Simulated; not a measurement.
**C₃H₉Cl₃InP: single points with varied inputs**

How do the results and run time of C₃H₉Cl₃InP respond when the settings are drawn wide?

Computed with an electronic-structure code, Gaussian basis. Level: the settings change from run to run.

## (1) The relaxed structure

An earlier PBE0-D4 in a triple-zeta def2 set relaxation fixed the geometry. In takes a core potential in def2 sets; no spin-orbit term is included.

SMILES `C[P+](C)(C)[In-]([Cl])([Cl])[Cl]`, 17 atoms, charge 0, spin multiplicity 1.

Atoms are counted from 1 here; the program's logs count them from 0.

Bond lengths: C1–P2 1.808 Å, C1–H9 1.092 Å, C1–H10 1.091 Å, C1–H11 1.091 Å, P2–C3 1.808 Å, P2–C4 1.808 Å, P2–In5 2.583 Å, C3–H12 1.091 Å, C3–H13 1.092 Å, C3–H14 1.091 Å, C4–H15 1.091 Å, C4–H16 1.092 Å, C4–H17 1.091 Å, In5–Cl6 2.346 Å, In5–Cl7 2.346 Å, In5–Cl8 2.346 Å. Angles: P2–C1–H9 111.3°, P2–C1–H10 108.9°, P2–C1–H11 108.9°, H9–C1–H10 109.6°, H9–C1–H11 109.6°, H10–C1–H11 108.3°, C1–P2–C3 106.7°, C1–P2–C4 106.7°, C1–P2–In5 112.2°, C3–P2–C4 106.7°, C3–P2–In5 112.1°, C4–P2–In5 112.2°, P2–C3–H12 109.0°, P2–C3–H13 111.3°, P2–C3–H14 108.9°, H12–C3–H13 109.6°, H12–C3–H14 108.3°, H13–C3–H14 109.6° and more.

## (2) B3LYP/def2-TZVPP

Options: D4 dispersion, the search for lower states set to off.

Input file in.yaml:

```yaml
crystal:
  periodic: [false, false, false]
  atoms:
    - {symbol: C, position_ang: [1.072196, 1.036156, -1.122450]}
    - {symbol: P, position_ang: [0.082472, -0.070512, -0.089797]}
    - {symbol: C, position_ang: [1.245522, -1.157303, 0.768575]}
    - {symbol: C, position_ang: [-0.870193, -1.116768, -1.216019]}
    - {symbol: In, position_ang: [-1.431905, 1.224928, 1.553067]}
    - {symbol: Cl, position_ang: [0.161236, 2.398779, 2.813727]}
    - {symbol: Cl, position_ang: [-2.729515, 2.498497, 0.070147]}
    - {symbol: Cl, position_ang: [-2.530308, -0.537395, 2.645283]}
    - {symbol: H, position_ang: [1.707623, 0.474700, -1.810714]}
    - {symbol: H, position_ang: [0.402220, 1.685586, -1.688628]}
    - {symbol: H, position_ang: [1.692573, 1.661683, -0.478209]}
    - {symbol: H, position_ang: [0.683495, -1.867839, 1.377232]}
    - {symbol: H, position_ang: [1.878000, -1.699203, 0.062130]}
    - {symbol: H, position_ang: [1.868953, -0.555419, 1.432146]}
    - {symbol: H, position_ang: [-1.454335, -1.828284, -0.629672]}
    - {symbol: H, position_ang: [-0.216708, -1.657314, -1.904193]}
    - {symbol: H, position_ang: [-1.561337, -0.490280, -1.782623]}
basis:
  gaussian: {orbitals: def2-TZVPP}
hamiltonian: {xc: {name: B3LYP}, dispersion: d4}
scf: {lower_state_search: off}
output: {forces: true}
```

The run is started by

```
$ dft run in.yaml --threads 4 --pin off --events-out ev --progress --plain --max-ram 46080MiB --backend cuda --devices 0, --max-vram 37GiB
```

The log of the run (excerpt; [...] marks lines left out):

```text
Functional definition: B3LYP
  name "B3LYP"
  cite "Stephens, Devlin, Chabalowski & Frisch, J. Phys. Chem. 98, 11623 (1994) doi:10.1021/j100096a001"
  cite "Becke, Phys. Rev. A 38, 3098 (1988) doi:10.1103/PhysRevA.38.3098"
  cite "Lee, Yang & Parr, Phys. Rev. B 37, 785 (1988) doi:10.1103/PhysRevB.37.785"
  cite "Vosko, Wilk & Nusair, Can. J. Phys. 58, 1200 (1980) doi:10.1139/p80-159"
[...]
2772 factors; their error is unknown
[...]
mean field -55300.84122272 eV, -2032.2684306783 hartree, gradient 3.1e-6 eV, S^2 0.000000; 0 other end points of the search recorded, 0 dependent functions left out
[...]
reference -55300.84160817 eV, -2032.2684448434 hartree; 57, 57 occupied and 380, 380 virtual orbitals, 2772 factors
Total energy: -55301.81434370 eV, -2032.3041922149 hartree
Atom 0 at     1.072196     1.036156    -1.122450 Å, force     0.104716     0.131415    -0.109356 eV/Å
Atom 1 at     0.082472    -0.070512    -0.089797 Å, force    -0.057869     0.050602     0.064531 eV/Å
Atom 2 at     1.245522    -1.157303     0.768575 Å, force     0.126391    -0.117028     0.104796 eV/Å
Atom 3 at    -0.870193    -1.116768    -1.216019 Å, force    -0.115084    -0.114027    -0.119965 eV/Å
Atom 4 at    -1.431905     1.224928     1.553067 Å, force     0.015989    -0.013911    -0.017634 eV/Å
Atom 5 at     0.161236     2.398779     2.813727 Å, force     0.194678     0.143417     0.153700 eV/Å
Atom 6 at    -2.729515     2.498497     0.070147 Å, force    -0.159292     0.156723    -0.182154 eV/Å
Atom 7 at    -2.530308    -0.537395     2.645283 Å, force    -0.134298    -0.216240     0.134676 eV/Å
Atom 8 at     1.707623     0.474700    -1.810714 Å, force    -0.026549     0.049477     0.028964 eV/Å
Atom 9 at     0.402220     1.685586    -1.688628 Å, force     0.058108    -0.033994     0.022517 eV/Å
Atom 10 at     1.692573     1.661683    -0.478209 Å, force    -0.026756    -0.033205    -0.056818 eV/Å
Atom 11 at     0.683495    -1.867839     1.377232 Å, force     0.052228     0.032277    -0.035562 eV/Å
Atom 12 at     1.878000    -1.699203     0.062130 Å, force    -0.023895     0.019690     0.055691 eV/Å
Atom 13 at     1.868953    -0.555419     1.432146 Å, force    -0.026234    -0.054442    -0.039112 eV/Å
Atom 14 at    -1.454335    -1.828284    -0.629672 Å, force     0.032448     0.034137    -0.055039 eV/Å
Atom 15 at    -0.216708    -1.657314    -1.904193 Å, force    -0.054042     0.020297     0.028940 eV/Å
Atom 16 at    -1.561337    -0.490280    -1.782623 Å, force     0.039460    -0.055189     0.021823 eV/Å
Dipole moment:     1.052384    -0.899562    -1.141146 e Å
Checks for a lower state left out: stability, starts, cluster_reference, orbital_swaps, neighbouring_geometries, increment
```

Wall time 3.1 s (1 × H100 (card shared with other runs) with 4 threads of AMD EPYC 7R13, shared host); peak host memory 1.2 GiB.

Largest force 0.288 eV/Å, dipole 8.62 D.

## (3) SVWN5/def2-TZVP

This run has relativity set to scalar.

in.yaml: that of step 2 with these lines changed.

```diff
@@ -21,5 +21,4 @@
 basis:
-  gaussian: {orbitals: def2-TZVPP}
-hamiltonian: {xc: {name: B3LYP}, dispersion: d4}
-scf: {lower_state_search: off}
+  gaussian: {orbitals: def2-TZVP}
+hamiltonian: {xc: {name: SVWN5}, pseudopotentials: {relativity: scalar}}
 output: {forces: true}
```

Same command.

The log of the run (excerpt; [...] marks lines left out):

```text
Functional definition: SVWN5
  name "SVWN5"
  cite "Dirac, Proc. Camb. Phil. Soc. 26, 376 (1930) doi:10.1017/S0305004100016108"
  cite "Slater, Phys. Rev. 81, 385 (1951) doi:10.1103/PhysRev.81.385"
  cite "Vosko, Wilk & Nusair, Can. J. Phys. 58, 1200 (1980) doi:10.1139/p80-159"
[...]
2362 factors; their error is unknown
[...]
mean field -55226.01077717 eV, -2029.5184625265 hartree, gradient 2.3e-5 eV, S^2 0.000000; 0 other end points of the search recorded, 0 dependent functions left out
[...]
reference -55226.01083996 eV, -2029.5184648339 hartree; 57, 57 occupied and 288, 288 virtual orbitals, 2362 factors
Total energy: -55226.01083996 eV, -2029.5184648339 hartree
Relativity: scalar
Atom 0 at     1.072196     1.036156    -1.122450 Å, force    -0.290109    -0.379149     0.301847 eV/Å
Atom 1 at     0.082472    -0.070512    -0.089797 Å, force     0.021917    -0.017513    -0.021582 eV/Å
[...]
Atom 7 at    -2.530308    -0.537395     2.645283 Å, force     0.110559     0.147984    -0.110035 eV/Å
Atom 8 at     1.707623     0.474700    -1.810714 Å, force     0.174831    -0.179852    -0.190216 eV/Å
Atom 9 at     0.402220     1.685586    -1.688628 Å, force    -0.214869     0.190782    -0.149574 eV/Å
Atom 10 at     1.692573     1.661683    -0.478209 Å, force     0.166639     0.182433     0.207790 eV/Å
Atom 11 at     0.683495    -1.867839     1.377232 Å, force    -0.184206    -0.193652     0.181437 eV/Å
Atom 12 at     1.878000    -1.699203     0.062130 Å, force     0.171959    -0.145710    -0.219011 eV/Å
Atom 13 at     1.868953    -0.555419     1.432146 Å, force     0.165164     0.193861     0.198243 eV/Å
Atom 14 at    -1.454335    -1.828284    -0.629672 Å, force    -0.173384    -0.193100     0.191094 eV/Å
Atom 15 at    -0.216708    -1.657314    -1.904193 Å, force     0.204259    -0.145698    -0.187688 eV/Å
Atom 16 at    -1.561337    -0.490280    -1.782623 Å, force    -0.204408     0.200256    -0.148730 eV/Å
Dipole moment:     1.049892    -0.897473    -1.138464 e Å
```

Wall time 2.8 s (1 × H100 (card shared with other runs) with 4 threads of AMD EPYC 7R13, shared host); peak host memory 0.93 GiB.

Largest force 0.565 eV/Å, dipole 8.60 D.

## (4) B3LYP5/def2-TZVPD

Options: atoms shaken by 0.15 Å, a grid of angular degree 23.

Input file in.yaml:

```yaml
crystal:
  periodic: [false, false, false]
  atoms:
    - {symbol: C, position_ang: [0.869582, 0.727332, -1.144293]}
    - {symbol: P, position_ang: [-0.006780, -0.231067, -0.205893]}
    - {symbol: C, position_ang: [1.404034, -1.111026, 0.753647]}
    - {symbol: C, position_ang: [-1.020141, -1.155983, -1.214911]}
    - {symbol: In, position_ang: [-1.247382, 1.414811, 1.338119]}
    - {symbol: Cl, position_ang: [0.156715, 2.409512, 3.044595]}
    - {symbol: Cl, position_ang: [-2.574869, 2.587764, 0.028412]}
    - {symbol: Cl, position_ang: [-2.676985, -0.925105, 2.337710]}
    - {symbol: H, position_ang: [1.737004, 0.386595, -1.833434]}
    - {symbol: H, position_ang: [0.586780, 1.663389, -1.576101]}
    - {symbol: H, position_ang: [1.486609, 1.481294, -0.557602]}
    - {symbol: H, position_ang: [0.836365, -1.971019, 1.657584]}
    - {symbol: H, position_ang: [1.717968, -1.690869, -0.061298]}
    - {symbol: H, position_ang: [1.988063, -0.266519, 1.696747]}
    - {symbol: H, position_ang: [-1.577013, -1.588995, -0.834092]}
    - {symbol: H, position_ang: [-0.514022, -1.627650, -2.084439]}
    - {symbol: H, position_ang: [-1.557451, -0.357582, -2.001096]}
basis:
  gaussian: {orbitals: def2-TZVPD, final_grid: {core_spheres: 8, valence_spheres: 7, degree: 23}}
hamiltonian: {xc: {name: B3LYP5}}
```

The command is unchanged.

The log of the run (excerpt; [...] marks lines left out):

```text
Functional definition: B3LYP5
  name "B3LYP5"
  cite "Stephens, Devlin, Chabalowski & Frisch, J. Phys. Chem. 98, 11623 (1994) doi:10.1021/j100096a001"
  cite "Becke, Phys. Rev. A 38, 3098 (1988) doi:10.1103/PhysRevA.38.3098"
  cite "Lee, Yang & Parr, Phys. Rev. B 37, 785 (1988) doi:10.1103/PhysRevB.37.785"
  cite "Vosko, Wilk & Nusair, Can. J. Phys. 58, 1200 (1980) doi:10.1139/p80-159"
[...]
2653 factors; their error is unknown
[...]
mean field -55280.89191446 eV, -2031.5353071221 hartree, gradient 6.5e-5 eV, S^2 0.000000; 0 other end points of the search recorded, 0 dependent functions left out
reference -55280.89228594 eV, -2031.5353207739 hartree; 57, 57 occupied and 372, 372 virtual orbitals, 2653 factors
Total energy: -55280.89228594 eV, -2031.5353207739 hartree
```

It took 2.4 s on 1 × H100 (card shared with other runs) with 4 threads of AMD EPYC 7R13, shared host; peak host memory 0.94 GiB.

## (5) HF/ANO-RCC-VTZP

Input file in.yaml:

```yaml
crystal:
  periodic: [false, false, false]
  atoms:
    - {symbol: C, position_ang: [1.072196, 1.036156, -1.122450]}
    - {symbol: P, position_ang: [0.082472, -0.070512, -0.089797]}
    - {symbol: C, position_ang: [1.245522, -1.157303, 0.768575]}
    - {symbol: C, position_ang: [-0.870193, -1.116768, -1.216019]}
    - {symbol: In, position_ang: [-1.431905, 1.224928, 1.553067]}
    - {symbol: Cl, position_ang: [0.161236, 2.398779, 2.813727]}
    - {symbol: Cl, position_ang: [-2.729515, 2.498497, 0.070147]}
    - {symbol: Cl, position_ang: [-2.530308, -0.537395, 2.645283]}
    - {symbol: H, position_ang: [1.707623, 0.474700, -1.810714]}
    - {symbol: H, position_ang: [0.402220, 1.685586, -1.688628]}
    - {symbol: H, position_ang: [1.692573, 1.661683, -0.478209]}
    - {symbol: H, position_ang: [0.683495, -1.867839, 1.377232]}
    - {symbol: H, position_ang: [1.878000, -1.699203, 0.062130]}
    - {symbol: H, position_ang: [1.868953, -0.555419, 1.432146]}
    - {symbol: H, position_ang: [-1.454335, -1.828284, -0.629672]}
    - {symbol: H, position_ang: [-0.216708, -1.657314, -1.904193]}
    - {symbol: H, position_ang: [-1.561337, -0.490280, -1.782623]}
basis:
  gaussian: {orbitals: ANO-RCC-VTZP}
hamiltonian: {xc: {name: HF}}
output: {forces: true}
```

Launched as before.

The log of the run (excerpt; [...] marks lines left out):

```text
Functional definition: HF
  name "HF"
  cite "Fock, Z. Phys. 61, 126 (1930) doi:10.1007/BF01340294"
  parent pbe
[...]
2619 factors; integrals over basis functions are off by at most 8.6e-4 eV
[...]
mean field -210119.04377090 eV, -7721.7324347772 hartree, gradient 5.3e-5 eV, S^2 0.000000; 0 other end points of the search recorded, 0 dependent functions left out
[...]
reference -210119.04377090 eV, -7721.7324347772 hartree; 71, 71 occupied and 349, 349 virtual orbitals, 2619 factors
Total energy: -210119.04377090 eV, -7721.7324347772 hartree
Relativity: scalar
Atom 0 at     1.072196     1.036156    -1.122450 Å, force     0.245365     0.322478    -0.255824 eV/Å
Atom 1 at     0.082472    -0.070512    -0.089797 Å, force     0.113978    -0.096271    -0.121719 eV/Å
Atom 2 at     1.245522    -1.157303     0.768575 Å, force     0.295322    -0.275687     0.260061 eV/Å
[...]
Atom 7 at    -2.530308    -0.537395     2.645283 Å, force    -0.161751    -0.166022     0.165688 eV/Å
Atom 8 at     1.707623     0.474700    -1.810714 Å, force    -0.188034     0.193981     0.203876 eV/Å
Atom 9 at     0.402220     1.685586    -1.688628 Å, force     0.242808    -0.197645     0.139950 eV/Å
Atom 10 at     1.692573     1.661683    -0.478209 Å, force    -0.158920    -0.190569    -0.235979 eV/Å
Atom 11 at     0.683495    -1.867839     1.377232 Å, force     0.211072     0.187767    -0.193612 eV/Å
Atom 12 at     1.878000    -1.699203     0.062130 Å, force    -0.184459     0.157081     0.237046 eV/Å
Atom 13 at     1.868953    -0.555419     1.432146 Å, force    -0.158109    -0.221061    -0.210960 eV/Å
Atom 14 at    -1.454335    -1.828284    -0.629672 Å, force     0.183151     0.190485    -0.221082 eV/Å
Atom 15 at    -0.216708    -1.657314    -1.904193 Å, force    -0.221879     0.157537     0.203815 eV/Å
Atom 16 at    -1.561337    -0.490280    -1.782623 Å, force     0.215929    -0.226893     0.138854 eV/Å
Dipole moment:     1.100230    -0.940414    -1.192992 e Å
```

Run time: 18 s. Hardware: 1 × H100 (card shared with other runs) with 4 threads of AMD EPYC 7R13, shared host; peak host memory 1.9 GiB.

Largest force 0.481 eV/Å, dipole 9.01 D.

(Continued in part 2 of 2.)
